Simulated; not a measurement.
# Molecular dynamics of ZnCu$_{3}$H$_{6}$Cl$_{2}$O$_{6}$

The input (input.yaml):

```yaml
accuracy: low
crystal:
  lattice:
    - [3.41465, 1.971449, 4.674667]
    - [-3.41465, 1.971449, 4.674667]
    - [0.0, -3.942898, 4.674667]
  atoms:
    - { symbol: Zn, position: [0.0, 0.0, 0.0] }
    - { symbol: Cu, position: [0.0, 0.5, 0.0] }
    - { symbol: Cu, position: [0.0, 0.0, 0.5] }
    - { symbol: Cu, position: [0.5, 0.0, 0.0] }
    - { symbol: H, position: [0.7, 0.2775, 0.2775] }
    - { symbol: H, position: [0.2775, 0.7, 0.2775] }
    - { symbol: H, position: [0.2775, 0.2775, 0.7] }
    - { symbol: H, position: [0.7225, 0.7225, 0.3] }
    - { symbol: H, position: [0.7225, 0.3, 0.7225] }
    - { symbol: H, position: [0.3, 0.7225, 0.7225] }
    - { symbol: Cl, position: [0.6943167, 0.6943167, 0.6943167] }
    - { symbol: Cl, position: [0.3056833, 0.3056833, 0.3056833] }
    - { symbol: O, position: [0.852, 0.2321, 0.2321] }
    - { symbol: O, position: [0.2321, 0.852, 0.2321] }
    - { symbol: O, position: [0.2321, 0.2321, 0.852] }
    - { symbol: O, position: [0.7679, 0.7679, 0.148] }
    - { symbol: O, position: [0.7679, 0.148, 0.7679] }
    - { symbol: O, position: [0.148, 0.7679, 0.7679] }
basis:
  ecutwfc: 250.0
kpoints:
  mp_grid: { grid: [2, 2, 2] }
hamiltonian:
  xc: pbe
scf:
  occupations: { method: fermi_dirac, width: 0.05 }
  lower_state_search: "off"
  max_iter: 82
md:
  timestep: 0.5
  n_steps: 200
  ensemble: nvt_langevin
  temperature: 1200.0
  initial_velocities: maxwell_boltzmann
  seed: 208423
  friction: 0.05
```

Command:

```bash
$ dft run input.yaml --threads 1 --pin off --max-ram 3072MiB --backend cpu --events-out ev --progress --plain --runs-dir out
```

It starts from an unrelaxed structure (largest force component 10.59 eV/Å).

Output, in part (step lines):

```
md step     0: t =     0.00 fs  T =  1133.3 K  F+E_penalty+E_count = -28830.44643259 eV  E_kin = 2.636904 eV  (14 SCF iters)
md step     1: t =     0.50 fs  T =  1615.9 K  F+E_penalty+E_count = -28831.57651864 eV  E_kin = 3.759630 eV  (15 SCF iters)
md step     2: t =     1.00 fs  T =  2163.4 K  F+E_penalty+E_count = -28833.28137651 eV  E_kin = 5.033649 eV  (15 SCF iters)
md step     3: t =     1.50 fs  T =  2444.5 K  F+E_penalty+E_count = -28834.22917796 eV  E_kin = 5.687499 eV  (14 SCF iters)
md step     4: t =     2.00 fs  T =  2339.0 K  F+E_penalty+E_count = -28834.27041589 eV  E_kin = 5.442161 eV  (13 SCF iters)
md step     5: t =     2.50 fs  T =  2042.3 K  F+E_penalty+E_count = -28833.75155270 eV  E_kin = 4.751858 eV  (8 SCF iters)
md step     6: t =     3.00 fs  T =  1802.2 K  F+E_penalty+E_count = -28832.98950769 eV  E_kin = 4.193040 eV  (9 SCF iters)
md step     7: t =     3.50 fs  T =  1446.3 K  F+E_penalty+E_count = -28832.19413730 eV  E_kin = 3.365043 eV  (9 SCF iters)
[... lines left out ...]
md step   200: t =   100.00 fs  T =  1169.1 K  F+E_penalty+E_count = -28832.49342416 eV  E_kin = 2.720048 eV  (12 SCF iters)
```

The steps, from the saved trajectory:

| time (fs) | T (K) | potential energy less start (eV) |
| --- | --- | --- |
| 0.0 | 1133 | 0.000 |
| 3.0 | 1802 | -2.543 |
| 6.0 | 931 | 0.087 |
| 9.0 | 2204 | -2.660 |
| 12.0 | 1670 | -2.037 |
| 15.0 | 1419 | -1.520 |
| 18.0 | 1228 | -1.186 |
| 21.0 | 1489 | -2.175 |
| 24.0 | 1398 | -2.142 |
| 27.0 | 949 | -2.004 |
| 30.0 | 1206 | -2.402 |
| 33.0 | 1069 | -2.650 |
| 36.0 | 978 | -2.629 |
| 39.0 | 944 | -2.809 |
| 42.0 | 856 | -2.565 |
| 45.0 | 821 | -2.430 |
| 48.0 | 732 | -2.638 |
| 51.0 | 815 | -2.631 |
| 54.0 | 1028 | -2.780 |
| 57.0 | 1245 | -2.705 |
| 60.0 | 1027 | -2.378 |
| 63.0 | 930 | -2.128 |
| 66.0 | 883 | -1.995 |
| 69.0 | 1037 | -2.380 |
| 72.0 | 1043 | -2.103 |
| 75.0 | 1077 | -2.055 |
| 78.0 | 1222 | -2.025 |
| 81.0 | 797 | -1.652 |
| 84.0 | 811 | -1.573 |
| 87.0 | 902 | -1.640 |
| 90.0 | 1088 | -1.573 |
| 93.0 | 1416 | -2.252 |
| 96.0 | 1186 | -1.868 |
| 99.0 | 1069 | -2.045 |

All steps were run. The mean temperature of the second half is 13 % below the set value. A run of 0.1 ps of so small a system gives no equilibrium averages. The plane-wave cutoff is below what these datasets need, so energies and pressures aren't converged. Limits of this set-up: coarse k mesh, odd electron count without spin, low accuracy level.

Mean squared displacements from the first frame to the last, about the centre of mass: Zn 0.06 Å², Cu 0.06 Å², H 0.16 Å², Cl 0.20 Å², O 0.06 Å².

Last frame:

```xyz
18
Lattice="3.4146 1.9714 4.6747 -3.4146 1.9714 4.6747 0.0000 -3.9429 4.6747" Properties=species:S:1:pos:R:3
Zn -0.091 0.086 0.163
Cu -1.771 0.818 2.376
Cu 0.285 -1.935 2.290
Cu 1.699 1.213 2.303
H 1.662 0.405 5.587
H -1.202 0.752 5.355
H -0.282 -1.362 5.985
H -0.099 1.625 8.243
H 1.448 -0.677 8.421
H -1.431 -0.962 8.310
Cl -0.261 -0.464 9.516
Cl 0.178 -0.305 4.263
O 2.126 1.095 6.178
O -1.724 1.271 6.015
O -0.052 -2.353 6.348
O -0.066 2.397 7.695
O 2.217 -1.190 8.003
O -2.141 -1.386 7.726
```

The run took 11 min on 1 thread of AMD EPYC 7R43 64-Core Processor (Zen 3), with other jobs on the host, peak memory 0.53 GiB.
